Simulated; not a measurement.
**AlGaHO+ (triplet): one geometry, many settings**

What do other methods and options give for AlGaHO+ (triplet) at this geometry, and how long do they take?

Method: the settings change from run to run; program: unnamed code, Gaussian basis.

28 further runs of the same task are left out: 1 for a known fault of the program, 11 that didn't finish, 16 set aside as unsound or not needed.

## Step 1: The system

The geometry is a PBE0/def2-TZVP stationary point (not a proven minimum) of the parent state, kept for this charge and spin. No spin-orbit coupling is included. The filled d shell of Ga may be among the frozen orbitals whatever the setting's name suggests; the logs give the count.

4 atoms, charge 1, spin multiplicity 3.

Atoms are counted from 1 here; the program's logs count them from 0.

Bond lengths: Ga1–Al2 2.313 Å, Al2–O3 1.646 Å, O3–H4 0.946 Å. Angles: Ga1–Al2–O3 180.0°, Al2–O3–H4 180.0°.

## Step 2: CCSD/cc-pVDZ

File in.yaml:

```yaml
crystal:
  periodic: [false, false, false]
  atoms:
    - {symbol: Ga, position_ang: [0.000000, 0.000000, -2.794000]}
    - {symbol: Al, position_ang: [0.000000, 0.000000, -0.481200]}
    - {symbol: O, position_ang: [0.000000, 0.000000, 1.164800]}
    - {symbol: H, position_ang: [0.000000, 0.000000, 2.110400]}
basis:
  gaussian: {orbitals: cc-pVDZ}
total_charge: 1
magnetization: {spin_polarized: false, initial_magnetization: 2}
hamiltonian: {xc: {name: PBE0}, pseudopotentials: {relativity: scalar}}
correlation: {method: ccsd, electrons: valence}
output: {forces: true}
```

Command:

```sh
$ dft run in.yaml --threads 1 --pin off --events-out ev --progress --plain --max-ram 2393MiB
```

What it wrote, cut to the lines that bear on the results:

```text
Functional definition: PBE0
  name "PBE0"
  cite "Adamo & Barone, J. Chem. Phys. 110, 6158 (1999) doi:10.1063/1.478522"
  cite "Perdew, Burke & Ernzerhof, Phys. Rev. Lett. 77, 3865 (1996) doi:10.1103/PhysRevLett.77.3865"
  parent pbe
[...]
675 factors; integrals over basis functions are off by at most 1.4e-3 eV
[...]
mean field -61438.37977953 eV, -2257.8188124682 hartree, gradient 9.1e-6 eV, S^2 2.000000; 2 other end points of the search recorded, 0 dependent functions left out
[...]
15 core orbitals not correlated: weight in the atoms' cores, before any rotation towards them, 1.000 or more for the frozen orbitals, at most 0.000 for the correlated occupied ones
reference -61383.47402779 eV, -2255.8010633083 hartree; 12, 10 occupied and 37, 39 virtual orbitals, 675 factors
second order -7.81005472 eV of doubles, -0.42548095 eV of singles
cycle   1  -8.01411927 eV  change    2.1e-1 eV  update   1.0e-1
[...]
cycle  14  -8.36982777 eV  change   -1.1e-6 eV  update   8.5e-7
[...]
Total energy: -61391.84385557 eV, -2256.1086488057 hartree
Relativity: scalar
Atom 0 at     0.000000     0.000000    -2.794000 Å, force    -0.000000     0.000000    -1.782359 eV/Å
Atom 1 at     0.000000     0.000000    -0.481200 Å, force     0.000000    -0.000000     1.911655 eV/Å
Atom 2 at     0.000000     0.000000     1.164800 Å, force     0.000000     0.000000    -0.768125 eV/Å
Atom 3 at     0.000000     0.000000     2.110400 Å, force     0.000000    -0.000000     0.638829 eV/Å
Dipole moment:    -0.000000     0.000000     0.251023 e Å
```

It took 19 s on 1 thread of Arm Neoverse V2, shared host.

From the report: correlation -8.3698 eV; T1 0.018; largest double amplitude 0.08. The orbitals are Kohn-Sham ones, so correlation energy and T1 don't compare with those on Hartree-Fock orbitals.

## Step 3: BCCD(T) on UHF/cc-pVDZ

Edit in.yaml of step 2 so:

```diff
@@ -10,5 +10,3 @@
 total_charge: 1
-magnetization: {spin_polarized: false, initial_magnetization: 2}
-hamiltonian: {xc: {name: PBE0}, pseudopotentials: {relativity: scalar}}
-correlation: {method: ccsd, electrons: valence}
-output: {forces: true}
+magnetization: {spin_polarized: true, initial_magnetization: 2}
+correlation: {method: bccd_t, electrons: outside_noble_gas}
```

Same command.

What it wrote, cut to the lines that bear on the results:

```text
Functional definition: HF
  name "HF"
  cite "Fock, Z. Phys. 61, 126 (1930) doi:10.1007/BF01340294"
  parent pbe
[...]
677 factors; integrals over basis functions are off by at most 1.4e-3 eV
[...]
mean field -60962.88850271 eV, -2240.3448303446 hartree, gradient 7.2e-6 eV, S^2 2.016366; 7 other end points of the search recorded, 0 dependent functions left out
determinant -60962.88850271 eV, -2240.3448303446 hartree, with singles and doubles -60970.20848804 eV, -2240.6138348437 hartree
determinant -60960.27905087 eV, -2240.2489347584 hartree, with singles and doubles -60967.75846684 eV, -2240.5237982252 hartree
determinant -60959.76453325 eV, -2240.2300265846 hartree, with singles and doubles -60967.20288811 eV, -2240.5033810835 hartree
determinant -60958.97636933 eV, -2240.2010620946 hartree, with singles and doubles -60965.96747315 eV, -2240.4579804212 hartree
20 core orbitals not correlated, not the lowest: weight in the atoms' cores, before any rotation towards them, 0.999 or more for the frozen orbitals, at most 0.000 for the correlated occupied ones
reference -60962.88850271 eV, -2240.3448303446 hartree; 7, 5 occupied and 37, 39 virtual orbitals, 677 factors
second order -6.79964025 eV of doubles, -0.00000000 eV of singles
cycle   1  -7.29696034 eV  change    2.3e-2 eV  update   1.2e-2
[...]
cycle   9  -7.29968618 eV  change    3.1e-6 eV  update   1.3e-5
perturbative correction -0.20866267 eV, -0.0076682118 hartree
Total energy: -60970.39685156 eV, -2240.6207570756 hartree
```

It took 13 s on 1 thread of Arm Neoverse V2, shared host.

From the report: ⟨S²⟩ of the determinant 2.016 (pure triplet: 2.00); correlation -7.5083 eV; largest double amplitude 0.08.

## Step 4: BCCD on ROHF/cc-pVDZ

Edit in.yaml of step 3 so:

```diff
@@ -10,3 +10,3 @@
 total_charge: 1
-magnetization: {spin_polarized: true, initial_magnetization: 2}
-correlation: {method: bccd_t, electrons: outside_noble_gas}
+magnetization: {spin_polarized: false, initial_magnetization: 2}
+correlation: {method: bccd, electrons: outside_noble_gas}
```

Same command.

What it wrote, cut to the lines that bear on the results:

```text
Functional definition: HF
  name "HF"
  cite "Fock, Z. Phys. 61, 126 (1930) doi:10.1007/BF01340294"
  parent pbe
[...]
677 factors; integrals over basis functions are off by at most 1.4e-3 eV
[...]
mean field -60962.78859429 eV, -2240.3411587780 hartree, gradient 2.1e-6 eV, S^2 2.000000; 11 other end points of the search recorded, 0 dependent functions left out
[...]
determinant -60962.78859429 eV, -2240.3411587780 hartree, with singles and doubles -60970.19385383 eV, -2240.6132970465 hartree
determinant -60960.17351942 eV, -2240.2450565489 hartree, with singles and doubles -60967.76252178 eV, -2240.5239472416 hartree
determinant -60959.69037318 eV, -2240.2273012522 hartree, with singles and doubles -60967.19486501 eV, -2240.5030862402 hartree
determinant -60958.72357489 eV, -2240.1917720702 hartree, with singles and doubles -60965.96773518 eV, -2240.4579900505 hartree
determinant -60958.61526926 eV, -2240.1877919117 hartree, with singles and doubles -60965.86004769 eV, -2240.4540326083 hartree
20 core orbitals not correlated, not the lowest: weight in the atoms' cores, before any rotation towards them, 0.999 or more for the frozen orbitals, at most 0.000 for the correlated occupied ones
reference -60962.78859429 eV, -2240.3411587780 hartree; 7, 5 occupied and 37, 39 virtual orbitals, 677 factors
second order -6.83740169 eV of doubles, -0.04377197 eV of singles
cycle   1  -7.38645795 eV  change    1.9e-2 eV  update   1.3e-2
[...]
cycle  10  -7.38737823 eV  change    2.0e-7 eV  update   6.7e-6
Total energy: -60970.17597252 eV, -2240.6126399206 hartree
```

Run time: 13 s. Hardware: 1 thread of Arm Neoverse V2, shared host.

From the report: correlation -7.3874 eV; largest double amplitude 0.08.

## Step 5: NEVPT2(2,8)/6-31G

Edit in.yaml of step 4 so:

```diff
@@ -8,5 +8,6 @@
 basis:
-  gaussian: {orbitals: cc-pVDZ}
+  gaussian: {orbitals: 6-31G, fitting: {mean_field: def2-universal-jkfit}}
 total_charge: 1
 magnetization: {spin_polarized: false, initial_magnetization: 2}
-correlation: {method: bccd, electrons: outside_noble_gas}
+correlation: {method: sc_nevpt2, electrons: outside_noble_gas, active_space: {window: {electrons: 2, orbitals: 8}}}
+output: {forces: true}
```

Same command.

What it wrote, cut to the lines that bear on the results:

```text
Functional definition: HF
  name "HF"
  cite "Fock, Z. Phys. 61, 126 (1930) doi:10.1007/BF01340294"
  parent pbe
[...]
489 factors; integrals over basis functions are off by at most 1.6e-2 eV
[...]
mean field -60953.34674079 eV, -2239.9941770618 hartree, gradient 5.1e-6 eV, S^2 2.000000; 9 other end points of the search recorded, 0 dependent functions left out
reference -60953.34674079 eV, -2239.9941770618 hartree; 27, 25 occupied and 26, 28 virtual orbitals, 489 factors
state -60953.42597086 eV, -2239.9970887132 hartree
state -60953.42597086 eV, -2239.9970887132 hartree; corrected -60957.63761693 eV, -2240.1518638514 hartree
WARN: 2 active orbitals are nearly empty or full. The corrections depend on them more than the energy does, and are more stable in an active space without them
[...]
Total energy: -60957.63761693 eV, -2240.1518638514 hartree
Atom 0 at     0.000000     0.000000    -2.794000 Å, force     0.000000     0.000000    -2.047869 eV/Å
Atom 1 at     0.000000     0.000000    -0.481200 Å, force    -0.000000    -0.000000     1.857377 eV/Å
Atom 2 at     0.000000     0.000000     1.164800 Å, force     0.000000     0.000000    -0.661108 eV/Å
Atom 3 at     0.000000     0.000000     2.110400 Å, force     0.000000     0.000000     0.851600 eV/Å
Dipole moment:     0.000000    -0.000000     0.282911 e Å
```

It took 35 s on 1 thread of Arm Neoverse V2, shared host.

From the report: 32 determinants; active occupations 0.99, 0.99, 0.00, 0.00, 0.00, 0.00, 0.00, 0.00. The report marks this result as in doubt.

## Step 6: BCCD(T) on UHF/cc-pVDZ

File in.yaml:

```yaml
crystal:
  periodic: [false, false, false]
  atoms:
    - {symbol: Ga, position_ang: [0.000000, 0.000000, -2.794000]}
    - {symbol: Al, position_ang: [0.000000, 0.000000, -0.481200]}
    - {symbol: O, position_ang: [0.000000, 0.000000, 1.164800]}
    - {symbol: H, position_ang: [0.000000, 0.000000, 2.110400]}
basis:
  gaussian: {orbitals: cc-pVDZ}
total_charge: 1
magnetization: {spin_polarized: true, initial_magnetization: 2}
correlation: {method: bccd_t, electrons: outside_noble_gas}
accuracy: high
scf: {lower_state_search: light}
output: {forces: true}
```

Same command.

What it wrote, cut to the lines that bear on the results:

```text
Functional definition: HF
  name "HF"
  cite "Fock, Z. Phys. 61, 126 (1930) doi:10.1007/BF01340294"
  parent pbe
[...]
1229 factors; integrals over basis functions are off by at most 4.4e-9 eV
[...]
mean field -60962.88863303 eV, -2240.3448351337 hartree, gradient 3.4e-8 eV, S^2 2.016366; 6 other end points of the search recorded, 0 dependent functions left out
determinant -60962.88863303 eV, -2240.3448351337 hartree, with singles and doubles -60970.20862502 eV, -2240.6138398779 hartree
determinant -60960.27918639 eV, -2240.2489397387 hartree, with singles and doubles -60967.75860785 eV, -2240.5238034074 hartree
determinant -60959.76466341 eV, -2240.2300313676 hartree, with singles and doubles -60967.20302562 eV, -2240.5033861372 hartree
determinant -60958.97650218 eV, -2240.2010669767 hartree, with singles and doubles -60965.96762062 eV, -2240.4579858406 hartree
20 core orbitals not correlated, not the lowest: weight in the atoms' cores, before any rotation towards them, 0.999 or more for the frozen orbitals, at most 0.000 for the correlated occupied ones
reference -60962.88863303 eV, -2240.3448351337 hartree; 7, 5 occupied and 37, 39 virtual orbitals, 1229 factors
second order -6.79966079 eV of doubles, -0.00000000 eV of singles
cycle   1  -7.29696732 eV  change    2.3e-2 eV  update   1.2e-2
[...]
cycle  22  -7.29969000 eV  change   9.7e-10 eV  update   1.4e-9
perturbative correction -0.20866114 eV, -0.0076681555 hartree
[...]
Total energy: -60970.39698417 eV, -2240.6207619489 hartree
Atom 0 at     0.000000     0.000000    -2.794000 Å, force     0.000000    -0.000000    -2.003266 eV/Å
Atom 1 at     0.000000     0.000000    -0.481200 Å, force    -0.000000     0.000000     1.877025 eV/Å
Atom 2 at     0.000000     0.000000     1.164800 Å, force    -0.000000    -0.000000    -0.621446 eV/Å
Atom 3 at     0.000000     0.000000     2.110400 Å, force     0.000000     0.000000     0.747687 eV/Å
Dipole moment:     0.000000     0.000000     0.254299 e Å
```

Wall time 31 s (1 thread of Arm Neoverse V2, shared host); peak memory 0.46 GiB.

From the report: ⟨S²⟩ of the determinant 2.016 (pure triplet: 2.00); correlation -7.5084 eV; largest double amplitude 0.08.

## Step 7: The runs in one table

Where basis and cores are those of an earlier UCCSDT(Q)/cc-pVDZ run (-60970.4424 eV), and the state is the same kind, the miss against it is given. † marks a result that the program doubts.

```
                                          level         correlated  functions  energy (eV)  from UCCSDT(Q) (meV)  time
CCSD/cc-pVDZ (on PBE0 orbitals, relativity set)            valence         64  -61391.8439                        19 s
                         BCCD(T) on UHF/cc-pVDZ  outside noble gas         64  -60970.3969                  45.6  13 s
                           BCCD on ROHF/cc-pVDZ  outside noble gas         64  -60970.1760                 266.5  13 s
                            NEVPT2(2,8)/6-31G †  outside noble gas         53  -60957.6376                        35 s
                         BCCD(T) on UHF/cc-pVDZ  outside noble gas         64  -60970.3970                  45.5  31 s
```

## Step 8: What came out

```
quantity                         value
    runs                             5
quickest  BCCD(T) on UHF/cc-pVDZ, 13 s
 slowest     NEVPT2(2,8)/6-31G †, 35 s
```

Total energies in different bases, with other cores or another treatment of relativity can't be set against each other. NEVPT2(2,8)/6-31G † took 3 times as long as BCCD(T) on UHF/cc-pVDZ; the jobs differ in more than the method. Among the correlated runs with a miss given, it spans +45 to +266 meV.
